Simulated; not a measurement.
# Al3C4: from a guess to a relaxed structure, part 2 of 3

Where does this trial cell of Al3C4 go when cell and atoms are let free?

DFT PBE, scalar-relativistic, plane waves, PAW. Earlier steps stand in the parts before.

## Step 4: A loose first relaxation

File input.yaml:

```yaml
crystal:
  lattice:
    - [4.70855546, 0.0, 0.0]
    - [0.0, 4.70855546, 0.0]
    - [0.0, 0.0, 4.70855546]
  atoms:
    - { symbol: Al, position: [0.0, 0.0, 0.5] }
    - { symbol: Al, position: [0.5, 0.0, 0.0] }
    - { symbol: Al, position: [0.0, 0.5, 0.0] }
    - { symbol: C, position: [0.72068733, 0.72068733, 0.72068733] }
    - { symbol: C, position: [0.27931267, 0.27931267, 0.72068733] }
    - { symbol: C, position: [0.27931267, 0.72068733, 0.27931267] }
    - { symbol: C, position: [0.72068733, 0.27931267, 0.27931267] }
basis:
  ecutwfc: 420
kpoints:
  mp_grid: { grid: [4, 4, 4] }
hamiltonian:
  xc: pbe
scf:
  occupations: { method: gaussian, width: 0.1 }
  lower_state_search: "off"
output:
  forces: true
  stress: true
  eigenvalues: true
relax:
  adjacent_minimum: "off"
  f_tol: 0.04
  max_steps: 70
  cell: { stress_tol: 0.4 }
```

Run with:

```
dft run input.yaml --threads 1 --pin off --max-ram 2560MiB --backend cpu --events-out ev --progress --plain --runs-dir out
```

The log of the run:

```text
Warning: RAYON_NUM_THREADS=1 ignored (pool sized by the plan → 1); use --threads N
Engine: dft, aarch64-unknown-linux-gnu
Pseudopotentials: kind: paw
Pseudopotential: Al, paw, valence charge 3, recommended cutoff 420 eV (normal), Al.paw
Pseudopotential: C, paw, valence charge 4, recommended cutoff 420 eV (normal), C.paw
Functional definition: PBE
  parameter kappa = 0.804
  parameter beta = 0.06672455060314922
  exchange = pbe_x(kappa = kappa, mu = beta*pi^2/3)
  correlation = pbe_c(beta = beta)
Crystal: 7 atoms, lattice volume = 104.391 Å³
Basis set: ecut = 420 eV, 2007 PW (Γ), exchange–correlation on 64×64×64 points (8 copies of the dense FFT grid, shifted against one another)
Bands: 20, of which v1, the nominal top of the filled ones, is band 13 counted from 1 (12 counted from 0)
Symmetry: 24 space group operations
Space group: P-43m (ITA 215), of the structure as read, at distance tolerance 4.7e-5 Å
k-points: 10 of 64 (time reversal used)
Non-local potential: Al, projectors of the file, l = 0: 2, l = 1: 2, l = 2: 1
Non-local potential: C, projectors of the file, l = 0: 2, l = 1: 2, l = 2: 1
PAW form: soft (Blöchl's): semilocal exchange-correlation on the pseudo side does not see the compensation charge
PAW one-centre angular grid: Al, 110 points (default); XC on 64 Gauss nodes
PAW one-centre angular grid: C, 110 points (default); XC on 64 Gauss nodes
Initial density: superposition of atomic densities (neutral atoms: chi_scale 0, normalization atom), corrected by the library's trained network
Initial wavefunctions: pseudopotential atomic-orbital guess
Functional: x = pbe(κ = 0.804, μ = 0.2195149727645171), c = pbe(β = 0.06672455060314922)
SCF iter   1: F=—  HF=-2603.646217 eV  |F-HF|=—  |Δ(HF+E_count)|=         —  Δρ=3.96e-3  dr2=3.40e-2  ethr=1.77e-3  ⟨swp⟩=7.0  Hψ=1105  notcnv=0
preconditioner: auto → Kerker (q_TF=auto, 2.150 Å⁻¹)  [metal: Δε(μ)=0.082 eV  Ē_g=7.769 eV  σ=0.100 eV  W_gap=0.40  n_scr=18 (ndim 8)  ℏωp=18.2 eV  f_vac=0.000  D(μ)=6.93/eV (n_scr^D=80)]
SCF iter   2: F=—  HF=-2603.641995 eV  |F-HF|=—  |Δ(HF+E_count)|=   4.22e-3  Δρ=1.86e-3  dr2=9.77e-3  ethr=1.36e-4  ⟨swp⟩=1.0  Hψ=280  notcnv=0
SCF iter   3: F=—  HF=-2603.640266 eV  |F-HF|=—  |Δ(HF+E_count)|=   1.73e-3  Δρ=4.98e-4  dr2=6.54e-4  ethr=3.91e-5  ⟨swp⟩=2.4  Hψ=258  notcnv=0
SCF iter   4: F=—  HF=-2603.640149 eV  |F-HF|=—  |Δ(HF+E_count)|=   1.17e-4  Δρ=1.14e-4  dr2=1.04e-5  ethr=2.62e-6  ⟨swp⟩=2.4  Hψ=269  notcnv=0
SCF iter   5: F=—  HF=-2603.640418 eV  |F-HF|=—  |Δ(HF+E_count)|=   2.69e-4  Δρ=2.15e-5  dr2=4.50e-7  ethr=4.14e-8  ⟨swp⟩=2.7  Hψ=320  notcnv=0
SCF iter   6: F=-2603.640418 eV  HF=-2603.640418 eV  |F-HF|=2.69e-9  |Δ(HF+E_count)|=   3.96e-7  Δρ=4.35e-6  dr2=3.17e-8  ethr=4.00e-10  ⟨swp⟩=8.1  Hψ=842  notcnv=0
SCF 1 converged in 6 iterations: F = -2603.640418 eV  dr2 = 3.17e-8
relax step   1: F+E_penalty+E_count = -2603.64041794 eV  Δ(F+E_penalty+E_count) = +0.000e0 eV  max|allowed force component| = 7.647e-1 eV/Å  Δτ_max = 0.0000 Å  P = -15.216 GPa  Ω = 104.391 Å³  (6 SCF iters, dr2 threshold 1.00e-7 eV, accepted)
Crystal: 7 atoms, lattice volume = 91.912 Å³
Basis set: ecut = 420 eV, 1791 PW (Γ), exchange–correlation on 64×64×64 points (8 copies of the dense FFT grid, shifted against one another)
Initial density: handed on by an earlier stage of this run
Initial wavefunctions: those handed on with the density
iter 1 solved again at ethr=9.29e-4 eV; its pass at ethr=3.10e-3 eV (dr2=2.32e-1 eV) is discarded
SCF iter   1: F=—  HF=-2604.586508 eV  |F-HF|=—  |Δ(HF+E_count)|=         —  Δρ=1.51e-2  dr2=2.34e-1  ethr=9.29e-4  ⟨swp⟩=1.0  Hψ=1328  notcnv=0
preconditioner: auto → Kerker (q_TF=auto, 2.196 Å⁻¹)  [metal: Δε(μ)=0.027 eV  Ē_g=8.373 eV  σ=0.100 eV  W_gap=0.15  n_scr=18 (ndim 8)  ℏωp=19.4 eV  f_vac=0.000  D(μ)=7.17/eV (n_scr^D=80)]
SCF iter   2: F=—  HF=-2604.523009 eV  |F-HF|=—  |Δ(HF+E_count)|=   6.35e-2  Δρ=6.88e-3  dr2=5.71e-2  ethr=9.29e-4  ⟨swp⟩=2.0  Hψ=266  notcnv=0
SCF iter   3: F=—  HF=-2604.502926 eV  |F-HF|=—  |Δ(HF+E_count)|=   2.01e-2  Δρ=1.30e-3  dr2=1.35e-3  ethr=2.29e-4  ⟨swp⟩=2.9  Hψ=352  notcnv=0
SCF iter   4: F=—  HF=-2604.503183 eV  |F-HF|=—  |Δ(HF+E_count)|=   2.57e-4  Δρ=1.88e-4  dr2=4.01e-5  ethr=5.39e-6  ⟨swp⟩=2.0  Hψ=298  notcnv=0
SCF iter   5: F=—  HF=-2604.503399 eV  |F-HF|=—  |Δ(HF+E_count)|=   2.16e-4  Δρ=5.04e-5  dr2=2.43e-6  ethr=1.60e-7  ⟨swp⟩=2.7  Hψ=322  notcnv=0
SCF iter   6: F=-2604.503399 eV  HF=-2604.503399 eV  |F-HF|=3.29e-10  |Δ(HF+E_count)|=   3.99e-7  Δρ=9.12e-6  dr2=6.44e-8  ethr=2.80e-9  ⟨swp⟩=5.9  Hψ=857  notcnv=0
SCF 2 converged in 6 iterations: F = -2604.503399 eV  dr2 = 6.44e-8
relax step   2: F+E_penalty+E_count = -2604.50339896 eV  Δ(F+E_penalty+E_count) = -8.630e-1 eV  max|allowed force component| = 2.979e-1 eV/Å  Δτ_max = 0.0016 Å  P = -5.553 GPa  Ω = 91.912 Å³  energy of the carried Pulay correction = +1.532e-2 eV  (6 SCF iters, dr2 threshold 7.00e-7 eV, accepted)
Crystal: 7 atoms, lattice volume = 86.722 Å³
Basis set: ecut = 420 eV, 1743 PW (Γ), exchange–correlation on 64×64×64 points (8 copies of the dense FFT grid, shifted against one another)
iter 1 solved again at ethr=2.98e-4 eV; its pass at ethr=3.10e-3 eV (dr2=7.45e-2 eV) is discarded
SCF iter   1: F=—  HF=-2604.617783 eV  |F-HF|=—  |Δ(HF+E_count)|=         —  Δρ=9.02e-3  dr2=7.57e-2  ethr=2.98e-4  ⟨swp⟩=1.0  Hψ=1282  notcnv=0
preconditioner: auto → Kerker (q_TF=auto, 2.217 Å⁻¹)  [metal: Δε(μ)=0.009 eV  Ē_g=8.631 eV  σ=0.100 eV  W_gap=0.05  n_scr=18 (ndim 8)  ℏωp=19.9 eV  f_vac=0.000  D(μ)=7.18/eV (n_scr^D=80)]
SCF iter   2: F=—  HF=-2604.596883 eV  |F-HF|=—  |Δ(HF+E_count)|=   2.09e-2  Δρ=4.13e-3  dr2=1.89e-2  ethr=2.98e-4  ⟨swp⟩=1.0  Hψ=200  notcnv=0
SCF iter   3: F=—  HF=-2604.590095 eV  |F-HF|=—  |Δ(HF+E_count)|=   6.79e-3  Δρ=7.89e-4  dr2=5.10e-4  ethr=7.56e-5  ⟨swp⟩=2.7  Hψ=335  notcnv=0
SCF iter   4: F=—  HF=-2604.590292 eV  |F-HF|=—  |Δ(HF+E_count)|=   1.97e-4  Δρ=1.23e-4  dr2=1.66e-5  ethr=2.04e-6  ⟨swp⟩=2.0  Hψ=314  notcnv=0
SCF iter   5: F=—  HF=-2604.590291 eV  |F-HF|=—  |Δ(HF+E_count)|=   4.06e-7  Δρ=3.16e-5  dr2=9.90e-7  ethr=6.63e-8  ⟨swp⟩=2.5  Hψ=319  notcnv=0
SCF iter   6: F=-2604.590291 eV  HF=-2604.590291 eV  |F-HF|=1.06e-8  |Δ(HF+E_count)|=   6.01e-8  Δρ=6.81e-6  dr2=4.18e-8  ethr=2.80e-9  ⟨swp⟩=5.5  Hψ=824  notcnv=0
SCF 3 converged in 6 iterations: F = -2604.590291 eV  dr2 = 4.18e-8
relax step   3: F+E_penalty+E_count = -2604.59029130 eV  Δ(F+E_penalty+E_count) = -8.689e-2 eV  max|allowed force component| = 1.510e-2 eV/Å  Δτ_max = 0.0143 Å  P = +1.934 GPa  Ω = 86.722 Å³  energy of the carried Pulay correction = +2.228e-2 eV  (6 SCF iters, dr2 threshold 7.00e-7 eV, accepted)
[... from here on, the SCF cycles and remarks between the steps are left out ...]
relax step   4: F+E_penalty+E_count = -2604.61230530 eV  Δ(F+E_penalty+E_count) = -2.201e-2 eV  max|allowed force component| = 1.284e-1 eV/Å  Δτ_max = 0.0225 Å  P = +0.222 GPa  Ω = 88.867 Å³  energy of the carried Pulay correction = +1.936e-2 eV  (6 SCF iters, dr2 threshold 7.00e-7 eV, accepted)
relax step   5: F+E_penalty+E_count = -2605.01175048 eV  Δ(F+E_penalty+E_count) = -3.994e-1 eV  max|allowed force component| = 7.910e-1 eV/Å  Δτ_max = 0.1956 Å  P = -3.868 GPa  Ω = 101.588 Å³  energy of the carried Pulay correction = +3.279e-3 eV  (6 SCF iters, dr2 threshold 7.00e-7 eV, accepted)
relax step   6: F+E_penalty+E_count = -2606.08350593 eV  Δ(F+E_penalty+E_count) = -1.072e0 eV  max|allowed force component| = 8.888e-1 eV/Å  Δτ_max = 0.1948 Å  P = -2.380 GPa  Ω = 108.062 Å³  energy of the carried Pulay correction = -4.163e-3 eV  (7 SCF iters, dr2 threshold 7.00e-7 eV, accepted)
relax step   7: F+E_penalty+E_count = -2606.89812755 eV  Δ(F+E_penalty+E_count) = -8.146e-1 eV  max|allowed force component| = 4.540e-1 eV/Å  Δτ_max = 0.1934 Å  P = -4.263 GPa  Ω = 114.749 Å³  energy of the carried Pulay correction = -1.139e-2 eV  (6 SCF iters, dr2 threshold 7.00e-7 eV, accepted)
relax step   8: F+E_penalty+E_count = -2606.65552172 eV  Δ(F+E_penalty+E_count) = +2.426e-1 eV  max|allowed force component| = 2.977e-1 eV/Å  Δτ_max = 0.1947 Å  P = +14.036 GPa  Ω = 100.392 Å³  energy of the carried Pulay correction = +4.706e-3 eV  (8 SCF iters, dr2 threshold 7.00e-7 eV, rejected (line search))
relax step   9: F+E_penalty+E_count = -2607.13492025 eV  Δ(F+E_penalty+E_count) = -2.368e-1 eV  max|allowed force component| = 1.306e-1 eV/Å  Δτ_max = 0.0948 Å  P = -1.429 GPa  Ω = 112.695 Å³  energy of the carried Pulay correction = -9.217e-3 eV  (8 SCF iters, accepted)
relax step  10: F+E_penalty+E_count = -2607.15844815 eV  Δ(F+E_penalty+E_count) = -2.353e-2 eV  max|allowed force component| = 1.378e-3 eV/Å  Δτ_max = 0.0359 Å  P = +0.053 GPa  Ω = 111.452 Å³  energy of the carried Pulay correction = -7.882e-3 eV  (6 SCF iters, dr2 threshold 7.00e-7 eV, accepted)
Basis set: ecut = 420 eV, 2109 PW (Γ), exchange–correlation on 72×72×72 points (8 copies of the dense FFT grid, shifted against one another)
Initial wavefunctions: pseudopotential atomic-orbital guess (no wavefunctions were taken with the density)
iter 1 solved again at ethr=1.54e-7 eV; its pass at ethr=3.10e-3 eV (dr2=3.84e-5 eV) is discarded
SCF iter   1: F=—  HF=-2607.170743 eV  |F-HF|=—  |Δ(HF+E_count)|=         —  Δρ=2.43e-4  dr2=1.09e-5  ethr=1.54e-7  ⟨swp⟩=3.1  Hψ=1655  notcnv=0
preconditioner: auto → LDOS  [metal: Δε(μ)=0.085 eV  Ē_g=8.657 eV  σ=0.100 eV  W_gap=0.40  n_scr=18 (ndim 8)  ℏωp=17.6 eV  f_vac=0.051  D(μ)=4.15/eV (n_scr^D=26)  β→1.0]
SCF iter   2: F=—  HF=-2607.170806 eV  |F-HF|=—  |Δ(HF+E_count)|=   6.22e-5  Δρ=2.12e-5  dr2=1.66e-7  ethr=4.38e-8  ⟨swp⟩=2.0  Hψ=324  notcnv=0
SCF iter   3: F=—  HF=-2607.170807 eV  |F-HF|=—  |Δ(HF+E_count)|=   1.47e-6  Δρ=3.31e-6  dr2=8.17e-9  ethr=1.79e-11  ⟨swp⟩=7.1  Hψ=980  notcnv=0
SCF iter   4: F=-2607.170807 eV  HF=-2607.170807 eV  |F-HF|=2.05e-11  |Δ(HF+E_count)|=   2.43e-9  Δρ=1.25e-6  dr2=1.16e-9  ethr=1.79e-11  ⟨swp⟩=4.1  Hψ=622  notcnv=0
SCF 11 converged in 4 iterations: F = -2607.170807 eV  dr2 = 1.16e-9
relax step  11: F+E_penalty+E_count = -2607.17080706 eV  Δ(F+E_penalty+E_count) = -1.236e-2 eV  max|allowed force component| = 2.037e-3 eV/Å  Δτ_max = 0.0000 Å  P = +0.245 GPa  Ω = 111.452 Å³  stress off target by 2.45e-1 GPa  SCF on the basis re-selected at this cell (its energy is not comparable with the rows above)  (4 SCF iters)
basis re-selected at this cell: Δ(F+E_penalty+E_count) = -1.236e-2 eV, ΔP = +0.191 GPa vs the last step (what re-selecting the basis moved, of the pressure what is left beyond the Pulay correction that the steps carried, after the strain that the cell walked since its last selection, with what the two solves' SCF thresholds leave and, on support functions, any second-order correction that the steps lacked; it is no measure of the basis error at this ecutwfc). The dense FFT grid was sized anew with the basis: this SCF ran on 36×36×36 points, the steps before it on 32×32×32, so part of this shift can come from that change (see relax.cell in the input reference). This SCF's stress stands 2.45e-1 GPa from its target on what of the cell is left free (relax.cell.stress_tol is 4.00e-1 GPa) and its largest allowed force component is 2.04e-3 eV/Å (relax.f_tol is 4.00e-2 eV/Å): within both
SCF converged after 4 iterations
Free energy (F): -2607.170807 eV
Harris-Foulkes:  -2607.170807 eV  (|F-HF|=2.05e-11)
Internal energy: -2607.150069 eV  (E = F + TS)
E sigma→0 (E₀):  -2607.160438 eV
Entropy (-TS):   -0.020738 eV (-2.963 meV/atom)
Fermi energy:    3.438226 eV
--- Per-component energies (eV) ---
  E_band       = -32.181766
  E_kinetic    = 407.941331
  E_local      = -692.327709  (includes V_loc(G=0)·N_el)
  E_nonlocal   = 141.922111
  E_hartree    = 230.871805
  E_xc         = -305.787994
  E_vxc        = -317.007969  (∫ρ·V_xc dr)
  E_paw        = -1796.937155  (= ΣΔE_a)
  E_vpaw       = -34.452658  (= ΣTr[D̂ρ^β])
  E_aug_tail   = 0.000010  (compensation charges beyond the density's cutoff)
  E_ewald      = -592.832469
  E_smearing   = -0.020738  (= −TS)
  E_closure    = 0.000000  (closes the sum)
  Σ components = -2607.170807   (vs F -2607.170807, Δ=0.00e0)
--- Forces (eV/Å), atoms counted from 1 ---
  atom   1  Al     0.00000000    -0.00000000     0.00000000
  atom   2  Al     0.00000000    -0.00000000     0.00000000
  atom   3  Al     0.00000000     0.00000000    -0.00000000
  atom   4  C      0.00203662     0.00203662     0.00203662
  atom   5  C     -0.00203662    -0.00203662     0.00203662
  atom   6  C     -0.00203662     0.00203662    -0.00203662
  atom   7  C      0.00203662    -0.00203662    -0.00203662
  max |Σ_I F_I| component: 2.01e-16 eV/Å
--- Stress (GPa, compression-positive) ---
        0.244709       0.000000      -0.000000
        0.000000       0.244709       0.000000
       -0.000000       0.000000       0.244709
  P = ⅓ Tr σ = 0.2447 GPa (2.447 kbar)
--- Band table (eV; the first three rows and the last of 10) ---
  k-point 0: bands = ["-9.0458", "-5.2712", "-5.2712", "-5.2712", "-1.2772", "-1.2772", "0.3644", "1.5472", "1.5472", "1.5472", "2.6180", "2.6180", "2.6180", "5.3743", "5.3743", "5.3743", "8.5845", "8.6246", "8.6246", "8.6246"]
  k-point 1: bands = ["-8.8584", "-5.8780", "-5.2306", "-5.2306", "-1.1417", "-0.6539", "0.5895", "1.0289", "1.0289", "1.5686", "2.2377", "2.9349", "2.9349", "4.6030", "5.5938", "5.5938", "8.2361", "9.0740", "9.0740", "9.4466"]
  k-point 2: bands = ["-8.6107", "-6.4532", "-5.1883", "-5.1883", "-0.9820", "-0.0201", "0.5445", "0.6645", "0.6645", "1.8598", "1.9606", "3.1228", "3.1228", "3.7324", "5.7181", "5.7181", "8.9731", "9.0042", "9.9077", "9.9077"]
  k-point 9: bands = ["-7.7039", "-6.0979", "-6.0979", "-6.0979", "-1.2327", "-1.2327", "-1.2327", "1.3365", "2.0840", "2.0840", "3.7559", "3.7559", "3.7559", "5.2560", "5.2560", "5.2560", "9.5808", "9.5808", "9.5808", "9.6145"]
--- Relaxed structure (10 steps of the walk, 9 accepted, 1 SCFs on fresh bases) ---
  F+E_penalty+E_count = -2607.17080706 eV   max|allowed force component| = 2.037e-3 eV/Å   (the final SCF, on the basis selected at the relaxed cell)
  cell:  # Å, volume = 111.4517 Å³
    - [4.8124053442542065, -4.49383653690355e-34, 2.5678546602488513e-34]
    - [-1.4765462906968807e-33, 4.8124053442542065, -2.799018705165457e-32]
    - [3.530819684460822e-34, -2.9530931001962525e-32, 4.8124053442542065]
  atoms:
    - { symbol: Al, position: [1.1546002826292718e-18, -2.631567595736231e-18, 0.49999999999999994] }
    - { symbol: Al, position: [0.49999999999999994, -2.6315675957362323e-18, -6.776286559020797e-19] }
    - { symbol: Al, position: [1.1546002826292712e-18, 0.49999999999999994, -6.776286559020795e-19] }
    - { symbol: C, position: [0.8126088488871811, 0.8126088488871811, 0.8126088488871811] }
    - { symbol: C, position: [0.18739115111281868, 0.18739115111281873, 0.8126088488871811] }
    - { symbol: C, position: [0.18739115111281868, 0.8126088488871811, 0.18739115111281873] }
    - { symbol: C, position: [0.8126088488871811, 0.18739115111281873, 0.18739115111281873] }
```

It took 42 s on 1 thread of Arm Neoverse N1, shared host; peak memory 0.31 GiB.

Relaxation path:

| step | E - E(step 1) (eV/cell) | largest force component (eV/Å) | pressure (GPa) | volume (Å³) |
| --- | --- | --- | --- | --- |
| 1 | 0.0000 | 0.7647 | -15.22 | 104.39 |
| 2 | -0.8630 | 0.2979 | -5.55 | 91.91 |
| 3 | -0.9499 | 0.0151 | 1.93 | 86.72 |
| 4 | -0.9719 | 0.1284 | 0.22 | 88.87 |
| 5 | -1.3713 | 0.7910 | -3.87 | 101.59 |
| 6 | -2.4431 | 0.8888 | -2.38 | 108.06 |
| 7 | -3.2577 | 0.4540 | -4.26 | 114.75 |
| 8 | -3.0151 | 0.2977 | 14.04 | 100.39 |
| 9 | -3.4945 | 0.1306 | -1.43 | 112.69 |
| 10 | -3.5180 | 0.0014 | 0.05 | 111.45 |
| 11 | -3.5304 | 0.0020 | 0.24 | 111.45 |

Step 1 is the start. Step 11 repeats the geometry before it on a plane-wave basis chosen anew for that cell, so its energy need not be comparable with the rows above. Step 8 was tried and not accepted.

|  | before | after | change |
| --- | --- | --- | --- |
| a (Å) | 4.709 | 4.812 | +2.2 % |
| b (Å) | 4.709 | 4.812 | +2.2 % |
| c (Å) | 4.709 | 4.812 | +2.2 % |
| volume (Å³/atom) | 14.91 | 15.92 | +6.8 % |
| shortest distance (Å) | 2.131 | 1.972 | -7.4 % |
| space group (0.01 Å) | P-43m | P-43m | same |

The run keeps the 24 symmetry operations of the start, so it could not have lowered the symmetry.

## Step 5: Spin check on a coarse mesh

File input.yaml:

```yaml
crystal:
  lattice:
    - [4.8124053443, 0.0, 0.0]
    - [0.0, 4.8124053443, 0.0]
    - [0.0, 0.0, 4.8124053443]
  atoms:
    - { symbol: Al, position: [0.0, 0.0, 0.5] }
    - { symbol: Al, position: [0.5, 0.0, 0.0] }
    - { symbol: Al, position: [0.0, 0.5, 0.0] }
    - { symbol: C, position: [0.8126088489, 0.8126088489, 0.8126088489], spin: 1.0 }
    - { symbol: C, position: [0.1873911511, 0.1873911511, 0.8126088489], spin: 1.0 }
    - { symbol: C, position: [0.1873911511, 0.8126088489, 0.1873911511], spin: 1.0 }
    - { symbol: C, position: [0.8126088489, 0.1873911511, 0.1873911511], spin: 1.0 }
basis:
  ecutwfc: 420
kpoints:
  mp_grid: { grid: [4, 4, 4] }
hamiltonian:
  xc: pbe
scf:
  occupations: { method: gaussian, width: 0.1 }
  lower_state_search: "off"
output:
  forces: true
  stress: true
  eigenvalues: true
  populations: true
magnetization:
  spin_polarized: true
```

Run with:

```
dft run input.yaml --threads 1 --pin off --max-ram 2560MiB --backend cpu --events-out ev --progress --plain --runs-dir out
```

The log of the run, shortened:

```text
[...]
SCF converged after 17 iterations
Magnetization: -0.0000 μB (12.5000 up, 12.5000 down)
Absolute magnetization: 0.0000 μB (∫|ρ↑−ρ↓|, with the PAW one-centre terms)
Spin contamination: 0.0000 ħ² per cell (⟨S²⟩ above its minimum at these occupations)
[...]
Free energy (F): -2607.170807 eV
[...]
E sigma→0 (E₀):  -2607.160438 eV
Entropy (-TS):   -0.020738 eV (-2.963 meV/atom)
Fermi energy:    3.438232 eV
[...]
  P = ⅓ Tr σ = 0.2447 GPa (2.447 kbar)
--- Band table (eV; the first three rows and the last of 20) ---
[... band rows left out ...]
[...]
--- Löwdin populations: 7 sites ---
  site symbol       q [e]    m [muB]
     0     Al      2.0763     0.0000
     1     Al      2.0763     0.0000
     2     Al      2.0763     0.0000
     3      C      4.6506    -0.0000
     4      C      4.6506    -0.0000
     5      C      4.6506    -0.0000
     6      C      4.6506    -0.0000
  spilling = 0.006752 (of n_electrons = 25.000000)
```

Wall time 18 s (1 thread of Arm Neoverse N1, shared host); peak memory 0.31 GiB.

Site by site:

```csv
atom,Löwdin electrons
Al1,2.08
Al2,2.08
Al3,2.08
C4,4.65
C5,4.65
C6,4.65
C7,4.65
```

The Löwdin counts miss 0.17 of the 25 electrons, which the atomic orbitals do not span, so they are no charges.

The same cell is solved with trial moments on C. The largest site moment that stays is 0.00 μB and the cell's total 0.00 μB. The workflow keeps spin only above 0.25 μB on a site, so the next run goes without spin.

[end of part 2 of 3]
